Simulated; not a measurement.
# ZnCo2 (P1): convergence with ecutrho ratio

Aim: find how far ecutrho ratio must go before the results for ZnCo2 settle, at r2SCAN. This setting moves, with any that are tied to it; all else stays.

All numbers are computed with an electronic-structure code; they aren't measurements. Logs are shortened: lines on timing, memory, paths and dates and some standing lists are left out, and cuts for length are marked.

## (1) The cell of the first run

The typed cell holds 3 atoms: a = 2.570 Å, b = 2.570 Å, c = 6.207 Å, α = 90.00°, β = 90.00°, γ = 120.00°.

The cell comes from a database or a generator and needn't be the stable form of this composition.

The cell isn't the ideal one: atoms moved at random, drawn with an rms of 0.05 Å.

## (2) With ecutrho ratio 4

input.yaml reads:

```yaml
crystal:
  lattice:
    - [2.5695445368, 0.0, 0.0]
    - [-1.2847722684, 2.225290845, 0.0]
    - [0.0, 0.0, 6.207065]
  atoms:
    - { symbol: Zn, position: [-0.003435, -0.01373, -0.000167] }
    - { symbol: Co, position: [0.643732, 0.316412, 0.342823], spin: 2.0 }
    - { symbol: Co, position: [0.32913, 0.662082, 0.652525], spin: 2.0 }
hamiltonian:
  xc: r2scan
  pseudopotentials: { kind: nc }
magnetization:
  spin_polarized: true
kpoints:
  mp_grid: { grid: [9, 9, 3] }
scf:
  occupations: { method: gaussian, width: 0.05 }
output:
  forces: true
  stress: true
  eigenvalues: true
basis:
  ecutrho_ratio: 4
```

Potentials or basis: NC with PseudoDojo standard (PBE files).

Command:

```console
$ dft run input.yaml --threads 2 --pin off --max-ram 5632MiB --backend cpu --events-out ev --progress --plain --runs-dir out
```

Output:

```text
Warning: hamiltonian.xc reads the kinetic-energy density τ on the library's norm-conserving files, and those of Co were made for PBE
Warning: RAYON_NUM_THREADS=2 ignored (pool sized by the plan → 2); use --threads N
Engine: dft, x86_64-unknown-linux-gnu
Pseudopotentials: kind: nc
Pseudopotential: Zn, nc, valence charge 20, recommended cutoff 1306.14654 eV (normal), Zn.nc.paw
Pseudopotential: Co, nc, valence charge 17, recommended cutoff 1306.14654 eV (normal), Co.nc.paw (PseudoDojo's, or run here from an input of PseudoDojo's: the run reads no file of this project's for it)
Functional definition: r2SCAN
  parameter k0 = 0.174
  parameter k1 = 0.065
  parameter a1 = 4.9479
  exchange = r2scan_x(k0 = k0, k1 = k1, a1 = a1)
  correlation = r2scan_c
Crystal: 3 atoms, lattice volume = 35.492 Å³
Basis set: ecut = 1306.14654 eV, 3799 PW (Γ), exchange–correlation on 128×128×300 points (64 copies of the dense FFT grid, shifted against one another)
Bands: 35, of which v1, the nominal top of the filled ones, is band 27 counted from 1 (26 counted from 0)
Symmetry: 1 space group operations
Space group: P1 (ITA 1), of the structure as read, at distance tolerance 3.3e-5 Å
Magnetic group: BNS 1.1 (UNI 1), of the structure as read, at distance tolerance 3.3e-5 Å
k-points: 122 of 243 (time reversal used)
Non-local potential: Zn, projectors of the file, l = 0: 2, l = 1: 2, l = 2: 2, l = 3: 1
[... 27 lines left out ...]
SCF converged after 17 iterations
Magnetization: 3.5374 μB (28.7687 up, 25.2313 down)
Absolute magnetization: 4.0458 μB (∫|ρ↑−ρ↓|)
Spin contamination: 0.1272 ħ² per cell (⟨S²⟩ above its minimum at these occupations)
Per-site moments (μB) at R_I (Å): [(-0.019309528097431198, 1.0599371214213125), (1.8732714209526387, 0.994851143909422), (1.883171406471429, 0.994851143909422)]
Free energy (F): -15167.191950 eV
Harris-Foulkes:  -15167.191950 eV  (|F-HF|=2.01e-8)
Internal energy: -15167.190517 eV  (E = F + TS)
E sigma→0 (E₀):  -15167.191234 eV
Entropy (-TS):   -0.001433 eV (-0.478 meV/atom)
Fermi energy:    17.655442 eV
--- Per-component energies (eV) ---
  E_band       = -1070.190551
  E_kinetic    = 6573.248938
  E_local      = -11076.518744  (includes V_loc(G=0)·N_el)
  E_nonlocal   = -2671.207445
  E_hartree    = 4118.425287
  E_xc         = -3220.631510
  E_vxc        = -2278.480226  (∫ρ·V_xc dr)
  E_vtau       = 145.914671  (kinetic-family band-sum trace: ∫τ·v_τ [+ j·A + Jᵃ·Aᵃ] dr)
  E_ewald      = -8890.507043
  E_smearing   = -0.001433  (= −TS)
  E_closure    = -0.000000  (closes the sum)
  Σ components = -15167.191950   (vs F -15167.191950, Δ=0.00e0)
--- Forces (eV/Å), atoms counted from 1 ---
  atom   1  Zn    -0.05616251     0.00895205    -0.09787046
  atom   2  Co     0.10982266     0.06601934     0.28772097
  atom   3  Co    -0.05366071    -0.07497146    -0.18984254
  max |Σ_I F_I| component: 7.98e-6 eV/Å
--- Stress (GPa, compression-positive) ---
       -6.133753      -0.076473      -0.245938
       -0.076473      -5.972130      -0.220747
       -0.245938      -0.220747      -4.802583
  P = ⅓ Tr σ = -5.6362 GPa (-56.362 kbar)
--- Band table (eV; the first three rows and the last of 244) ---
  k-point 0 ↑: bands = ["-113.0155", "-82.8730", "-82.8364", "-65.5289", "-65.5287", "-65.4949", "-44.6299", "-44.5057", "-44.5024", "-44.4763", "-44.4643", "-44.4422", "7.0756", "9.2117", "9.8719", "9.8729", "10.4678", "10.4720", "11.5449", "11.9430", "14.0035", "14.4355", "14.4490", "14.6765", "14.7042", "14.9756", "15.2781", "15.3543", "15.9881", "16.0615", "25.6528", "27.5925", "39.0866", "39.1435", "39.1724"]
  k-point 1 ↑: bands = ["-113.0155", "-82.8730", "-82.8364", "-65.5289", "-65.5287", "-65.4949", "-44.6297", "-44.5056", "-44.5023", "-44.4763", "-44.4643", "-44.4423", "7.3375", "9.2530", "9.8721", "9.8730", "9.9841", "10.4695", "10.4735", "12.7064", "14.4182", "14.4441", "14.4563", "14.6661", "14.6832", "15.2682", "15.3423", "15.9217", "16.0154", "16.0853", "22.2121", "32.1427", "37.9318", "38.6945", "39.0748"]
  k-point 2 ↑: bands = ["-113.0150", "-82.8695", "-82.8348", "-65.5342", "-65.5303", "-65.4943", "-44.6251", "-44.5267", "-44.5111", "-44.4862", "-44.4749", "-44.4403", "7.4841", "9.3607", "9.8132", "9.9743", "10.2458", "10.4483", "11.9864", "12.1167", "13.9037", "14.3267", "14.5911", "14.7130", "14.8034", "14.8315", "15.3024", "15.4424", "16.0225", "16.3396", "26.0887", "27.8015", "33.9839", "36.4113", "37.3832"]
  k-point 121 ↓: bands = ["-113.0069", "-80.2424", "-80.2231", "-65.5651", "-65.5387", "-65.4825", "-42.0666", "-42.0377", "-41.9514", "-41.9168", "-41.8889", "-41.8544", "9.1725", "9.5139", "10.0769", "10.2624", "10.4458", "12.6097", "13.5558", "14.8432", "14.9610", "15.8962", "16.7594", "16.9665", "17.1087", "18.1921", "18.5616", "18.8456", "19.1528", "21.1810", "23.3492", "25.9776", "26.7363", "28.5861", "29.7506"]
```

Wall time 60 s (2 threads of Intel Xeon 6975P-C (Granite Rapids), shared host); peak memory 1.2 GiB.

Results:

* Free energy: -15167.1920 eV
* Pressure: -5.6 GPa
* Largest force: 0.315 eV/Å
* Band gap on the k mesh: none (metal or under the smearing width)
* Net moment: 3.54 μB per cell
* Absolute moment: 4.05 μB per cell
* Site moments: Zn -0.02; Co +1.87, +1.88 μB

## (3) With ecutrho ratio 5

input.yaml: that of step 2 with these lines changed.

```diff
@@ -23,2 +23,2 @@
 basis:
-  ecutrho_ratio: 4
+  ecutrho_ratio: 5
```

Potentials or basis: NC with PseudoDojo standard (PBE files).

Command:

```console
$ dft run input.yaml --threads 2 --pin off --max-ram 5632MiB --backend cpu --events-out ev --progress --plain --runs-dir out
```

Wall time 62 s (2 threads of Intel Xeon 6975P-C (Granite Rapids), shared host); peak memory 1.4 GiB.

Results:

- Free energy: -15167.1920 eV
- Pressure: -5.6 GPa
- Largest force: 0.315 eV/Å
- Band gap on the k mesh: none (metal or under the smearing width)
- Net moment: 3.54 μB per cell
- Absolute moment: 4.05 μB per cell
- Site moments: Zn -0.02; Co +1.87, +1.88 μB

## (4) With ecutrho ratio 6

input.yaml: that of step 3 with these lines changed.

```diff
@@ -23,2 +23,2 @@
 basis:
-  ecutrho_ratio: 5
+  ecutrho_ratio: 6
```

Command:

```console
$ dft run input.yaml --threads 2 --pin off --max-ram 5632MiB --backend cpu --events-out ev --progress --plain --runs-dir out
```

It took 64 s on 2 threads of Intel Xeon 6975P-C (Granite Rapids), shared host; peak memory 1.6 GiB.

Results:

- Free energy: -15167.1920 eV
- Pressure: -5.6 GPa
- Largest force: 0.315 eV/Å
- Band gap on the k mesh: none (metal or under the smearing width)
- Net moment: 3.54 μB per cell
- Absolute moment: 4.05 μB per cell
- Site moments: Zn -0.02; Co +1.87, +1.88 μB

## (5) With ecutrho ratio 8

input.yaml: that of step 4 with these lines changed.

```diff
@@ -23,2 +23,2 @@
 basis:
-  ecutrho_ratio: 6
+  ecutrho_ratio: 8
```

Command:

```console
$ dft run input.yaml --threads 2 --pin off --max-ram 5632MiB --backend cpu --events-out ev --progress --plain --runs-dir out
```

It took 69 s on 2 threads of Intel Xeon 6975P-C (Granite Rapids), shared host; peak memory 1.9 GiB.

The run converged. Its results:

```yaml
Free_energy: -15167.1920 eV
Pressure: -5.6 GPa
Largest_force: 0.315 eV/Å
Band_gap_on_the_k_mesh: none (metal or under the smearing width)
Net_moment: 3.54 μB per cell
Absolute_moment: 4.05 μB per cell
Site_moments: Zn -0.02; Co +1.87, +1.88 μB
```

## (6) With ecutrho ratio 10

input.yaml: that of step 5 with these lines changed.

```diff
@@ -23,2 +23,2 @@
 basis:
-  ecutrho_ratio: 8
+  ecutrho_ratio: 10
```

Potentials or basis: NC with PseudoDojo standard (PBE files).

Command:

```console
$ dft run input.yaml --threads 2 --pin off --max-ram 5632MiB --backend cpu --events-out ev --progress --plain --runs-dir out
```

Run time: 74 s. Hardware: 2 threads of Intel Xeon 6975P-C (Granite Rapids), shared host; peak memory 2.2 GiB.

The run converged. Its results:

```yaml
Free_energy: -15167.1920 eV
Pressure: -5.6 GPa
Largest_force: 0.315 eV/Å
Band_gap_on_the_k_mesh: none (metal or under the smearing width)
Net_moment: 3.54 μB per cell
Absolute_moment: 4.05 μB per cell
Site_moments: Zn -0.02; Co +1.87, +1.88 μB
```

## (7) With ecutrho ratio 12

input.yaml: that of step 6 with these lines changed.

```diff
@@ -23,2 +23,2 @@
 basis:
-  ecutrho_ratio: 10
+  ecutrho_ratio: 12
```

Command:

```console
$ dft run input.yaml --threads 2 --pin off --max-ram 5632MiB --backend cpu --events-out ev --progress --plain --runs-dir out
```

Run time: 85 s. Hardware: 2 threads of Intel Xeon 6975P-C (Granite Rapids), shared host; peak memory 2.7 GiB.

The run converged. Its results:

```yaml
Free_energy: -15167.1920 eV
Pressure: -5.6 GPa
Largest_force: 0.315 eV/Å
Band_gap_on_the_k_mesh: none (metal or under the smearing width)
Net_moment: 3.54 μB per cell
Absolute_moment: 4.05 μB per cell
Site_moments: Zn -0.02; Co +1.87, +1.88 μB
```

## (8) The series at a glance

| ecutrho ratio | energy less the tightest run, at zero smearing (meV/atom) | SCF cycles | CPU time (s) | peak memory (GiB) |
| --- | --- | --- | --- | --- |
| 4 | 0.00 | 17 | 120 | 1.2 |
| 5 | 0.00 | 17 | 120 | 1.4 |
| 6 | 0.00 | 17 | 130 | 1.6 |
| 8 | 0.00 | 17 | 140 | 1.9 |
| 10 | 0.00 | 17 | 150 | 2.2 |
| 12 | 0.00 | 17 | 170 | 2.7 |

Against the tightest run, the energy stays within 1 meV/atom from 4 on. The tightest run that finished is the yardstick and may itself not be fully converged.

